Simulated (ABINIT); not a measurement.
The system is LiRh.

```
Rh Li
1.0
     2.65230    0.00000    0.00000
    -1.32615    2.29696    0.00000
     0.00000    0.00000    4.32660
Rh Li
1 1
Cartesian
  1.3262 0.7657 0.0000
  0.0000 0.0000 2.1633
```

The cell comes from a database or a generator and needn't be the stable form of this composition.

```yaml
Program: ABINIT 10.8.3 (patched build)
Task: relaxation of cell and atoms
Functional: LDA
Potentials_or_basis: PseudoDojo NC SR LDA v0.4 stringent
Cutoff: 1306 eV
k_mesh: 8 × 8 × 4
Occupations: fermi-dirac, width 0.05 eV
Spin: no spin polarisation
```

At the start: pressure -6.6 GPa; volume 13.18 Å³/atom.

Where does the relaxation end?

Over 8 steps the energy falls by 14.7 meV/atom and the volume is 12.52 Å³/atom (-5.0 %); space group P-6m2 (No. 187, to 0.05 Å).

The path:
```csv
step,energy change (eV),largest force (eV/Å),pressure (GPa),volume (Å³)
1,0.0000,0.0000,-6.59,26.36
2,-0.0193,0.0000,-4.04,25.83
3,-0.0289,0.0000,0.21,25.07
4,-0.0291,0.0000,-0.14,25.11
5,-0.0293,0.0000,-0.24,25.11
6,-0.0294,0.0000,-0.12,25.07
7,-0.0294,0.0000,-0.03,25.05
8,-0.0294,0.0000,0.00,25.04
```

Final structure:
```
CELL_PARAMETERS angstrom
2.60420 0.00000 0.00000
-1.30210 2.25530 0.00000
0.00000 0.00000 4.26378
ATOMIC_POSITIONS crystal
Rh 0.66667 0.33333 0.00000
Li 0.00000 0.00000 0.50000
```

Caveat: the k mesh is coarse (spacing up to 0.36 Å⁻¹), so the values aren't converged.

The LDA cell relaxation behind this (2 atoms in its input) needed 93 s on 4 MPI ranks of Arm Neoverse V2. Command: `mpirun --bind-to none -np 4 abinit run.abi > log 2>&1`. The host was shared with other jobs, which can slow a run.
